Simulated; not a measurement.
# RbCo3Ge2: from a guess to a relaxed structure, part 2 of 2

Aim: relax a trial structure of RbCo3Ge2 and see where it ends.

DFT PBE, scalar-relativistic, plane waves, PAW. Earlier steps stand in the parts before.

### 3 Final relaxation

The input, input.yaml:

```yaml
crystal:
  lattice:
    - [5.99632235, 0.0, 0.0]
    - [-2.99816118, 5.19296749, 0.0]
    - [0.0, 0.0, 3.3386987]
  atoms:
    - { symbol: Rb, position: [0.0, 0.0, 0.0] }
    - { symbol: Co, position: [0.5, 0.0, 0.5], spin: 1.07 }
    - { symbol: Co, position: [0.5, 0.5, 0.5], spin: 1.07 }
    - { symbol: Co, position: [0.0, 0.5, 0.5], spin: 1.07 }
    - { symbol: Ge, position: [0.33333333, 0.66666667, 0.0] }
    - { symbol: Ge, position: [0.66666667, 0.33333333, 0.0] }
basis:
  ecutwfc: 420
kpoints:
  mp_grid: { grid: [6, 6, 12] }
hamiltonian:
  xc: pbe
scf:
  occupations: { method: gaussian, width: 0.1 }
output:
  forces: true
  stress: true
  eigenvalues: true
  populations: true
magnetization:
  spin_polarized: true
relax:
  adjacent_minimum: "off"
  f_tol: 0.01
  max_steps: 80
  cell: { stress_tol: 0.05 }
```

Run with:

```console
$ dft run input.yaml --threads 1 --pin off --max-ram 2560MiB --backend cpu --events-out ev --progress --plain --runs-dir out
```

Log:

```text
Warning: RAYON_NUM_THREADS=1 ignored (pool sized by the plan → 1); use --threads N
Engine: dft, x86_64-unknown-linux-gnu
Pseudopotentials: kind: paw
Pseudopotential: Rb, paw, valence charge 9, recommended cutoff 420 eV (normal), Rb.paw
Pseudopotential: Co, paw, valence charge 17, recommended cutoff 420 eV (normal), Co.paw
Pseudopotential: Ge, paw, valence charge 14, recommended cutoff 420 eV (normal), Ge.paw
Functional definition: PBE
  parameter kappa = 0.804
  parameter beta = 0.06672455060314922
  exchange = pbe_x(kappa = kappa, mu = beta*pi^2/3)
  correlation = pbe_c(beta = beta)
Crystal: 6 atoms, lattice volume = 103.963 Å³
Basis set: ecut = 420 eV, 2021 PW (Γ), exchange–correlation on 90×90×48 points (8 copies of the dense FFT grid, shifted against one another)
Bands: 55, of which v1, the nominal top of the filled ones, is band 44 counted from 1 (43 counted from 0)
Symmetry: 24 space group operations
Space group: P6/mmm (ITA 191), of the structure as read, at distance tolerance 4.7e-5 Å
Magnetic group: BNS 191.233 (UNI 1463), of the structure as read, at distance tolerance 4.7e-5 Å
k-points: 49 of 432
Non-local potential: Rb, projectors of the file, l = 0: 3, l = 1: 2, l = 2: 2
Non-local potential: Co, projectors of the file, l = 0: 3, l = 1: 2, l = 2: 3, l = 3: 1
Non-local potential: Ge, projectors of the file, l = 0: 2, l = 1: 2, l = 2: 3, l = 3: 1
PAW form: soft (Blöchl's): semilocal exchange-correlation on the pseudo side does not see the compensation charge
PAW one-centre angular grid: Rb, 110 points (default); XC on 64 Gauss nodes
PAW one-centre angular grid: Co, 590 points (default); XC on 64 Gauss nodes
PAW one-centre angular grid: Ge, 590 points (default); XC on 64 Gauss nodes
Initial density: superposition of atomic densities (chi_scale 0.1, normalization cell, long waves kept (reshape's long-wave potential 0.00 eV rms))
Starting moments: Σ|m| = 3.21 μB on 3 of 6 sites
Initial wavefunctions: pseudopotential atomic-orbital guess
Functional: x = pbe(κ = 0.804, μ = 0.2195149727645171), c = pbe(β = 0.06672455060314922)
SCF iter   1: F=—  HF=-27232.394994 eV  |F-HF|=—  |Δ(HF+E_count)|=         —  Δρ=5.38e-2 (↑3.58e-2 ↓5.38e-2)  dr2=4.96e0  dr2_m=1.45e-1  M=2.970 μB ∫|m|=3.560 μB  β_m=0.30  ethr=3.10e-3  ⟨swp⟩=6.3  Hψ=19350  notcnv=0  defer=36
Mixer restart at iter 1: flushing history
preconditioner: auto → Kerker (q_TF=auto, 2.654 Å⁻¹)  [metal: Δε(μ)=0.002 eV  Ē_g=13.955 eV  σ=0.100 eV  W_gap=0.01  n_scr=32 (ndim 8)  ℏωp=29.1 eV  f_vac=0.000  D(μ)=11.53/eV (n_scr^D=166)]
spin=Collinear: Kerker preconditioning applied to the charge; magnetization (m = ρ↑ − ρ↓) channel mixes plain (no charge-response kernel on spin).
SCF iter   2: F=—  HF=-27230.795126 eV  |F-HF|=—  |Δ(HF+E_count)|=    1.60e0  Δρ=1.77e-2 (↑1.77e-2 ↓1.70e-2)  dr2=6.00e-1  dr2_m=1.10e-1  M=2.990 μB ∫|m|=3.588 μB  β_m=0.31  ethr=3.10e-3  ⟨swp⟩=2.0  Hψ=8347  notcnv=0  defer=347
SCF iter   3: F=—  HF=-27232.005862 eV  |F-HF|=—  |Δ(HF+E_count)|=    1.21e0  Δρ=1.60e-2 (↑1.60e-2 ↓1.30e-2)  dr2=5.50e-1  dr2_m=5.30e-2  M=2.956 μB ∫|m|=3.570 μB  β_m=0.55  ethr=6.82e-4  ⟨swp⟩=2.1  Hψ=7138  notcnv=0  defer=347
SCF iter   4: F=—  HF=-27233.951237 eV  |F-HF|=—  |Δ(HF+E_count)|=    1.95e0  Δρ=1.45e-2 (↑1.19e-2 ↓1.45e-2)  dr2=6.99e-1  dr2_m=6.06e-3  M=2.816 μB ∫|m|=3.457 μB  β_m=0.83  ethr=6.26e-4  ⟨swp⟩=2.2  Hψ=8262  notcnv=0  defer=355
SCF iter   5: F=—  HF=-27234.301876 eV  |F-HF|=—  |Δ(HF+E_count)|=   3.51e-1  Δρ=7.76e-3 (↑7.76e-3 ↓3.18e-3)  dr2=4.90e-2  dr2_m=8.04e-3  M=2.616 μB ∫|m|=3.244 μB  β_m=0.87  ethr=6.26e-4  ⟨swp⟩=3.5  Hψ=10151  notcnv=0  defer=367
SCF iter   6: F=—  HF=-27234.363429 eV  |F-HF|=—  |Δ(HF+E_count)|=         —  Δρ=2.52e-2 (↑2.52e-2 ↓2.23e-2)  dr2=2.07e-2  dr2_m=5.23e-1  M=1.860 μB ∫|m|=2.445 μB  β_m=1.00  ethr=5.57e-5  ⟨swp⟩=2.0  Hψ=9891  notcnv=0  defer=372
Mixer restart at iter 6: flushing history
SCF iter   7: F=—  HF=-27234.328267 eV  |F-HF|=—  |Δ(HF+E_count)|=   3.52e-2  Δρ=1.27e-2 (↑4.54e-3 ↓1.27e-2)  dr2=5.55e-2  dr2_m=6.84e-2  M=1.627 μB ∫|m|=2.128 μB  β_m=0.87  ethr=5.68e-5  ⟨swp⟩=2.0  Hψ=9922  notcnv=0  defer=373
SCF iter   8: F=—  HF=-27234.351212 eV  |F-HF|=—  |Δ(HF+E_count)|=   2.29e-2  Δρ=1.43e-2 (↑1.43e-2 ↓2.28e-3)  dr2=1.04e-1  dr2_m=4.92e-2  M=1.453 μB ∫|m|=1.908 μB  β_m=0.94  ethr=5.68e-5  ⟨swp⟩=2.0  Hψ=10506  notcnv=0  defer=364
SCF iter   9: F=—  HF=-27234.361203 eV  |F-HF|=—  |Δ(HF+E_count)|=   9.99e-3  Δρ=1.24e-2 (↑6.70e-3 ↓1.24e-2)  dr2=2.13e-1  dr2_m=8.29e-3  M=1.424 μB ∫|m|=1.838 μB  β_m=0.59  ethr=5.68e-5  ⟨swp⟩=2.0  Hψ=11192  notcnv=0  defer=375
SCF iter  10: F=—  HF=-27234.323524 eV  |F-HF|=—  |Δ(HF+E_count)|=   3.77e-2  Δρ=1.57e-3 (↑1.57e-3 ↓1.10e-3)  dr2=3.18e-3  dr2_m=5.54e-4  M=1.328 μB ∫|m|=1.694 μB  β_m=0.60  ethr=5.68e-5  ⟨swp⟩=2.0  Hψ=10506  notcnv=0  defer=365
SCF iter  11: F=—  HF=-27234.321470 eV  |F-HF|=—  |Δ(HF+E_count)|=   2.05e-3  Δρ=1.11e-3 (↑2.92e-4 ↓1.11e-3)  dr2=8.33e-4  dr2_m=3.08e-4  M=1.302 μB ∫|m|=1.650 μB  β_m=0.80  ethr=3.61e-6  ⟨swp⟩=2.0  Hψ=8380  notcnv=0  defer=365
SCF iter  12: F=—  HF=-27234.321691 eV  |F-HF|=—  |Δ(HF+E_count)|=   2.21e-4  Δρ=1.82e-3 (↑1.19e-3 ↓1.82e-3)  dr2=3.67e-4  dr2_m=2.12e-3  M=1.311 μB ∫|m|=1.666 μB  β_m=0.82  ethr=9.47e-7  ⟨swp⟩=2.0  Hψ=8433  notcnv=0  defer=366  recentre
SCF iter  13: F=—  HF=-27234.321658 eV  |F-HF|=—  |Δ(HF+E_count)|=   3.30e-5  Δρ=5.17e-4 (↑1.92e-4 ↓5.17e-4)  dr2=9.47e-5  dr2_m=1.06e-4  M=1.285 μB ∫|m|=1.624 μB  β_m=0.74  ethr=4.17e-7  ⟨swp⟩=2.0  Hψ=7850  notcnv=0  defer=366
SCF iter  14: F=—  HF=-27234.321697 eV  |F-HF|=—  |Δ(HF+E_count)|=   3.89e-5  Δρ=1.53e-4 (↑1.47e-4 ↓1.53e-4)  dr2=8.84e-6  dr2_m=1.82e-5  M=1.276 μB ∫|m|=1.610 μB  β_m=0.86  ethr=1.08e-7  ⟨swp⟩=2.0  Hψ=8421  notcnv=0  defer=366
SCF iter  15: F=—  HF=-27234.321683 eV  |F-HF|=—  |Δ(HF+E_count)|=   1.47e-5  Δρ=4.23e-5 (↑2.42e-5 ↓4.23e-5)  dr2=6.35e-7  dr2_m=9.89e-7  M=1.274 μB ∫|m|=1.607 μB  β_m=0.93  ethr=1.00e-8  ⟨swp⟩=2.0  Hψ=8497  notcnv=0  defer=366
SCF iter  16: F=—  HF=-27234.321683 eV  |F-HF|=—  |Δ(HF+E_count)|=   1.68e-8  Δρ=8.92e-6 (↑2.64e-6 ↓8.92e-6)  dr2=8.77e-8  dr2_m=2.14e-8  M=1.274 μB ∫|m|=1.608 μB  β_m=0.97  ethr=7.22e-10  ⟨swp⟩=2.2  Hψ=7676  notcnv=0  defer=366
SCF iter  17: F=—  HF=-27234.321683 eV  |F-HF|=—  |Δ(HF+E_count)|=   7.22e-9  Δρ=8.79e-6 (↑5.74e-6 ↓8.79e-6)  dr2=1.88e-7  dr2_m=2.58e-9  M=1.274 μB ∫|m|=1.609 μB  β_m=0.98  ethr=9.97e-11  ⟨swp⟩=2.1  Hψ=8472  notcnv=0  defer=366
SCF iter  18: F=-27234.321682 eV  HF=-27234.321683 eV  |F-HF|=3.49e-8  |Δ(HF+E_count)|=   1.68e-8  Δρ=3.49e-6 (↑3.08e-6 ↓3.49e-6)  dr2=3.74e-8  dr2_m=1.46e-10  M=1.274 μB ∫|m|=1.608 μB  ethr=9.97e-11  ⟨swp⟩=8.2  Hψ=20812  notcnv=0
SCF 1 converged in 18 iterations: F = -27234.321682 eV  dr2 = 3.74e-8
relax step   1: F+E_penalty+E_count = -27234.32168248 eV  Δ(F+E_penalty+E_count) = +0.000e0 eV  max|allowed force component| = 6.322e-17 eV/Å  Δτ_max = 0.0000 Å  P = -2.700 GPa  Ω = 103.963 Å³  (18 SCF iters, dr2 threshold 1.00e-7 eV, accepted)
[... from here on, the SCF cycles and remarks between the steps are left out ...]
relax step   2: F+E_penalty+E_count = -27234.34940798 eV  Δ(F+E_penalty+E_count) = -2.773e-2 eV  max|allowed force component| = 5.628e-17 eV/Å  Δτ_max = 0.0000 Å  P = -0.978 GPa  Ω = 102.130 Å³  energy of the carried Pulay correction = +6.988e-4 eV  (10 SCF iters, dr2 threshold 6.00e-7 eV, accepted)
relax step   3: F+E_penalty+E_count = -27234.36151725 eV  Δ(F+E_penalty+E_count) = -1.211e-2 eV  max|allowed force component| = 1.850e-16 eV/Å  Δτ_max = 0.0000 Å  P = +0.495 GPa  Ω = 101.036 Å³  energy of the carried Pulay correction = +1.089e-3 eV  (10 SCF iters, dr2 threshold 6.00e-7 eV, accepted)
relax step   4: F+E_penalty+E_count = -27234.36650321 eV  Δ(F+E_penalty+E_count) = -4.986e-3 eV  max|allowed force component| = 1.187e-16 eV/Å  Δτ_max = 0.0000 Å  P = +0.745 GPa  Ω = 101.255 Å³  energy of the carried Pulay correction = +9.529e-4 eV  (7 SCF iters, dr2 threshold 6.00e-7 eV, accepted)
relax step   5: F+E_penalty+E_count = -27234.36872330 eV  Δ(F+E_penalty+E_count) = -2.220e-3 eV  max|allowed force component| = 6.476e-17 eV/Å  Δτ_max = 0.0000 Å  P = +0.128 GPa  Ω = 102.094 Å³  energy of the carried Pulay correction = +6.061e-4 eV  (10 SCF iters, dr2 threshold 6.00e-7 eV, accepted)
relax step   6: F+E_penalty+E_count = -27234.36910409 eV  Δ(F+E_penalty+E_count) = -3.808e-4 eV  max|allowed force component| = 8.327e-17 eV/Å  Δτ_max = 0.0000 Å  P = +0.033 GPa  Ω = 102.403 Å³  energy of the carried Pulay correction = +4.709e-4 eV  (9 SCF iters, dr2 threshold 8.37e-8 eV, accepted)
relax step   7: F+E_penalty+E_count = -27234.37139287 eV  Δ(F+E_penalty+E_count) = -2.289e-3 eV  max|allowed force component| = 6.476e-17 eV/Å  Δτ_max = 0.0000 Å  P = +0.359 GPa  Ω = 102.920 Å³  energy of the carried Pulay correction = +2.364e-4 eV  (12 SCF iters, dr2 threshold 1.65e-8 eV, accepted)
relax step   8: F+E_penalty+E_count = -27234.37307463 eV  Δ(F+E_penalty+E_count) = -1.682e-3 eV  max|allowed force component| = 8.789e-17 eV/Å  Δτ_max = 0.0000 Å  P = -0.270 GPa  Ω = 105.326 Å³  energy of the carried Pulay correction = -8.371e-4 eV  (10 SCF iters, dr2 threshold 6.00e-7 eV, accepted)
relax step   9: F+E_penalty+E_count = -27234.37858060 eV  Δ(F+E_penalty+E_count) = -5.506e-3 eV  max|allowed force component| = 3.701e-17 eV/Å  Δτ_max = 0.0000 Å  P = +0.134 GPa  Ω = 104.131 Å³  energy of the carried Pulay correction = -3.007e-4 eV  (9 SCF iters, dr2 threshold 6.00e-7 eV, accepted)
relax step  10: F+E_penalty+E_count = -27234.37878452 eV  Δ(F+E_penalty+E_count) = -2.039e-4 eV  max|allowed force component| = 7.401e-17 eV/Å  Δτ_max = 0.0000 Å  P = -0.031 GPa  Ω = 104.498 Å³  energy of the carried Pulay correction = -4.605e-4 eV  (9 SCF iters, dr2 threshold 8.99e-8 eV, accepted)
relax step  11: F+E_penalty+E_count = -27234.38125213 eV  Δ(F+E_penalty+E_count) = -2.468e-3 eV  max|allowed force component| = 8.172e-17 eV/Å  Δτ_max = 0.0000 Å  P = +0.053 GPa  Ω = 104.498 Å³  stress off target by 8.02e-2 GPa  SCF on the basis re-selected at this cell (its energy is not comparable with the rows above)  (13 SCF iters)
relax step  12: F+E_penalty+E_count = -27234.38127975 eV  Δ(F+E_penalty+E_count) = -2.762e-5 eV  max|allowed force component| = 2.467e-17 eV/Å  Δτ_max = 0.0000 Å  P = +0.002 GPa  Ω = 104.630 Å³  energy of the carried Pulay correction = -5.789e-5 eV  (9 SCF iters, dr2 threshold 1.61e-8 eV, accepted)
relax step  13: F+E_penalty+E_count = -27234.38132330 eV  Δ(F+E_penalty+E_count) = -4.354e-5 eV  max|allowed force component| = 7.247e-17 eV/Å  Δτ_max = 0.0000 Å  P = +0.002 GPa  Ω = 104.630 Å³  stress off target by 5.33e-3 GPa  SCF on the basis re-selected at this cell (its energy is not comparable with the rows above)  (8 SCF iters)
basis re-selected at this cell: Δ(F+E_penalty+E_count) = -4.354e-5 eV, ΔP = -0.000 GPa vs the last step (what re-selecting the basis moved, of the pressure what is left beyond the Pulay correction that the steps carried, after the strain that the cell walked since its last selection, with what the two solves' SCF thresholds leave and, on support functions, any second-order correction that the steps lacked; it is no measure of the basis error at this ecutwfc). This SCF's stress stands 5.33e-3 GPa from its target on what of the cell is left free (relax.cell.stress_tol is 5.00e-2 GPa) and its largest allowed force component is 7.25e-17 eV/Å (relax.f_tol is 1.00e-2 eV/Å): within both
SCF converged after 8 iterations
Magnetization: 2.4175 μB (45.2088 up, 42.7912 down)
Absolute magnetization: 2.9842 μB (∫|ρ↑−ρ↓|, with the PAW one-centre terms)
Spin contamination: 0.0926 ħ² per cell (⟨S²⟩ above its minimum at these occupations)
Per-site moments (μB) at R_I (Å): [(-0.014738807042445514, 1.2774691052942553), (0.8829810354694301, 0.9803887514891235), (0.8829810354694305, 0.9803887514891235), (0.8829810354694306, 0.9803887514891234), (-0.03247340011912144, 0.9803887514891234), (-0.0324734001191212, 0.9803887514891235)]
Free energy (F): -27234.381323 eV
Harris-Foulkes:  -27234.381323 eV  (|F-HF|=3.64e-11)
Internal energy: -27234.350022 eV  (E = F + TS)
E sigma→0 (E₀):  -27234.365673 eV
Entropy (-TS):   -0.031301 eV (-5.217 meV/atom)
Fermi energy:    11.534959 eV
--- Per-component energies (eV) ---
  E_band       = -1275.953839
  E_kinetic    = 1781.305071
  E_local      = -17590.399265  (includes V_loc(G=0)·N_el)
  E_nonlocal   = 2395.828298
  E_hartree    = 7586.560935
  E_xc         = -756.852576
  E_vxc        = -879.281397  (∫ρ·V_xc dr)
  E_paw        = -11218.960293  (= ΣΔE_a)
  E_vpaw       = -2156.528363  (= ΣTr[D̂ρ^β])
  E_aug_tail   = 0.000856  (compensation charges beyond the density's cutoff)
  E_ewald      = -9431.833048
  E_smearing   = -0.031301  (= −TS)
  E_closure    = -0.000000  (closes the sum)
  Σ components = -27234.381323   (vs F -27234.381323, Δ=0.00e0)
--- Forces (eV/Å), atoms counted from 1 ---
  atom   1  Rb     0.00000000     0.00000000     0.00000000
  atom   2  Co    -0.00000000    -0.00000000     0.00000000
  atom   3  Co    -0.00000000     0.00000000     0.00000000
  atom   4  Co     0.00000000     0.00000000     0.00000000
  atom   5  Ge    -0.00000000    -0.00000000    -0.00000000
  atom   6  Ge     0.00000000     0.00000000     0.00000000
  max |Σ_I F_I| component: 9.25e-18 eV/Å
--- Stress (GPa, compression-positive) ---
        0.005326      -0.000000       0.000000
       -0.000000       0.005326      -0.000000
        0.000000      -0.000000      -0.004934
  P = ⅓ Tr σ = 0.0019 GPa (0.019 kbar)
--- Band table (eV; the first three rows and the last of 98) ---
  k-point 0 ↑: bands = ["-83.2246", "-83.2234", "-83.2234", "-46.7610", "-46.7595", "-46.7595", "-46.6842", "-46.6672", "-46.6672", "-46.1846", "-46.1846", "-46.1785", "-15.4131", "-12.5138", "-12.5014", "-12.4798", "-12.4798", "-12.4720", "-12.4720", "-12.4416", "-12.4416", "-12.4307", "-12.4307", "0.3804", "0.3804", "0.5847", "1.6828", "2.7966", "6.6290", "6.6290", "8.7772", "9.0183", "9.3431", "9.3431", "9.7781", "10.2380", "10.2380", "10.5310", "10.5310", "10.6200", "10.6200", "10.6649", "10.6649", "10.8449", "10.8466", "11.3980", "11.3980", "15.1092", "15.3244", "17.2942", "17.6072", "17.6072", "19.4442", "19.4442", "19.4653"]
[... 3 lines left out ...]
--- Relaxed structure (11 steps of the walk, 11 accepted, 2 SCFs on fresh bases) ---
  F+E_penalty+E_count = -27234.38132330 eV   max|allowed force component| = 7.247e-17 eV/Å   (the final SCF, on the basis selected at the relaxed cell)
  cell:  # Å, volume = 104.6302 Å³
    - [6.245971715102545, 3.0069374576898585e-9, -1.6447157874714287e-27]
    - [-3.1229858601553575, 5.409170175094396, -2.9586680276017066e-18]
    - [-1.63315700702545e-33, -1.902207384236061e-18, 3.096894800713346]
  atoms:
    - { symbol: Rb, position: [-1.8285829262798125e-34, -4.3590421300816744e-35, -2.2689702543790333e-38] }
    - { symbol: Co, position: [0.49999999999999994, 4.437537303385569e-27, 0.49999999999999994] }
    - { symbol: Co, position: [0.5, 0.4999999999999999, 0.49999999999999994] }
    - { symbol: Co, position: [8.791585972150979e-20, 0.4999999999999999, 0.49999999999999994] }
    - { symbol: Ge, position: [0.3333333333333333, 0.6666666666666664, -1.0592614694129797e-33] }
    - { symbol: Ge, position: [0.6666666666666666, 0.33333333333333326, 9.62964972193618e-34] }
--- Löwdin populations: 6 sites ---
  site symbol       q [e]    m [muB]
     0     Rb      8.3067    -0.0189
     1     Co     16.6230     0.8920
     2     Co     16.6230     0.8920
     3     Co     16.6230     0.8920
     4     Ge     14.6160    -0.0724
     5     Ge     14.6160    -0.0724
  spilling = 0.006731 (of n_electrons = 88.000000)
```

It took 5 min on 1 thread of Intel Xeon 6975P-C (Granite Rapids), shared host; peak memory 0.77 GiB.

Step by step:

```csv
step,energy from step 1 (eV/cell),largest force component (eV/Å),pressure (GPa),volume (Å³)
1,0.0000,0.0000,-2.70,103.96
2,-0.0277,0.0000,-0.98,102.13
3,-0.0398,0.0000,0.49,101.04
4,-0.0448,0.0000,0.74,101.25
5,-0.0470,0.0000,0.13,102.09
6,-0.0474,0.0000,0.03,102.40
7,-0.0497,0.0000,0.36,102.92
8,-0.0514,0.0000,-0.27,105.33
9,-0.0569,0.0000,0.13,104.13
10,-0.0571,0.0000,-0.03,104.50
11,-0.0596,0.0000,0.05,104.50
12,-0.0596,0.0000,0.00,104.63
13,-0.0596,0.0000,0.00,104.63
```

Step 1 is the start. Steps 11, 13 each repeat the geometry before them on a plane-wave basis chosen anew, so the energy can jump there without any move.

|  | before | after | change |
| --- | --- | --- | --- |
| a (Å) | 5.996 | 6.246 | +4.2 % |
| b (Å) | 5.996 | 6.246 | +4.2 % |
| c (Å) | 3.339 | 3.097 | -7.2 % |
| volume (Å³/atom) | 17.33 | 17.44 | +0.6 % |
| shortest distance (Å) | 2.405 | 2.377 | -1.2 % |
| space group (0.01 Å) | P6/mmm | P6/mmm | same |

Forces and stress were held to the start's 24 operations: a distortion of lower symmetry was not tested.

Site by site:

```csv
atom,moment in the atom's sphere (μB),Löwdin electrons
Rb1,-0.01,8.31
Co2,0.88,16.62
Co3,0.88,16.62
Co4,0.88,16.62
Ge5,-0.03,14.62
Ge6,-0.03,14.62
```

The Löwdin counts miss 0.59 of the 88 electrons, which the atomic orbitals do not span, so they are no charges.

### 4 A further run, with the input changed

The input, input.yaml:

```yaml
crystal:
  lattice:
    - [6.2459717151, 3.0e-09, 0.0]
    - [-3.1229858602, 5.4091701751, 0.0]
    - [0.0, 0.0, 3.0968948007]
  atoms:
    - { symbol: Rb, position: [0.0, 0.0, 0.0] }
    - { symbol: Co, position: [0.5, 0.0, 0.5], spin: 1.07 }
    - { symbol: Co, position: [0.5, 0.5, 0.5], spin: 1.07 }
    - { symbol: Co, position: [0.0, 0.5, 0.5], spin: 1.07 }
    - { symbol: Ge, position: [0.3333333333, 0.6666666667, 0.0] }
    - { symbol: Ge, position: [0.6666666667, 0.3333333333, 0.0] }
basis:
  ecutwfc: 420
kpoints:
  mp_grid: { grid: [6, 6, 12] }
hamiltonian:
  xc: pbe
scf:
  occupations: { method: fixed }
  max_iter: 80
output:
  forces: true
  eigenvalues: true
  stress: true
magnetization:
  spin_polarized: true
```

Run with:

```console
$ dft run input.yaml --threads 1 --pin off --max-ram 2560MiB --backend cpu --events-out ev --progress --plain --runs-dir out
```

Log:

```text
Error: inconsistent input (scf.occupations.method, magnetization): a σ = 0 step fill (method: fixed, or a smearing width below the step floor) with no hard lock on the total moment puts the same N_el/2 bands in each spin channel, which gives a total moment of zero, but the starting moments sum to +3.2100 μB; make the starting moments (crystal.atoms[].spin / magnetization.per_species / magnetization.initial_magnetization) sum to zero, or set magnetization.spin_locking.lock_magnetization: hard with an even integer magnetization.initial_magnetization, or use a smearing method with a finite width, such as fermi_dirac
```

Wall time 0.07 s (1 thread of Intel Xeon 6975P-C (Granite Rapids), shared host); peak memory 0.095 GiB.

### 5 What went wrong

The program refused the input before any cycle. Its message: «inconsistent input (scf.occupations.method, magnetization): a σ = 0 step fill (method: fixed, or a smearing width below the step floor) with no hard lock on the total moment puts the same N_el/2 bands in each spin channel ...»

The suspect setting: scf.occupations.method is fixed. A step filling can't move electrons between bands or spin channels.

Fix: set scf.occupations.method to gaussian.

### 6 Summary of results

The summary covers parts 1 to 2. Changes of volume or cell count from the first structure of part 1.

| quantity | value |
| --- | --- |
| symmetry at the end (tolerance 0.05 Å) | space group P6/mmm (No. 191) |
| conventional cell | a = 6.246 Å, b = 6.246 Å, c = 3.097 Å, α = 90.00°, β = 90.00°, γ = 120.00° |
| volume | 17.44 Å³/atom |
| energy over the elements | +0.23 eV/atom |
| gap on the mesh | none (metal) |
| total moment | 2.42 μB/cell |

The space group P6/mmm (No. 191) is kept, and the volume per atom grows by 0.6 % from the first guess. The formation energy is positive, so the separate elements lie lower. No finished test with a distortion of lower symmetry is shown, so the end may be a saddle point. Other magnetic orders were not searched.
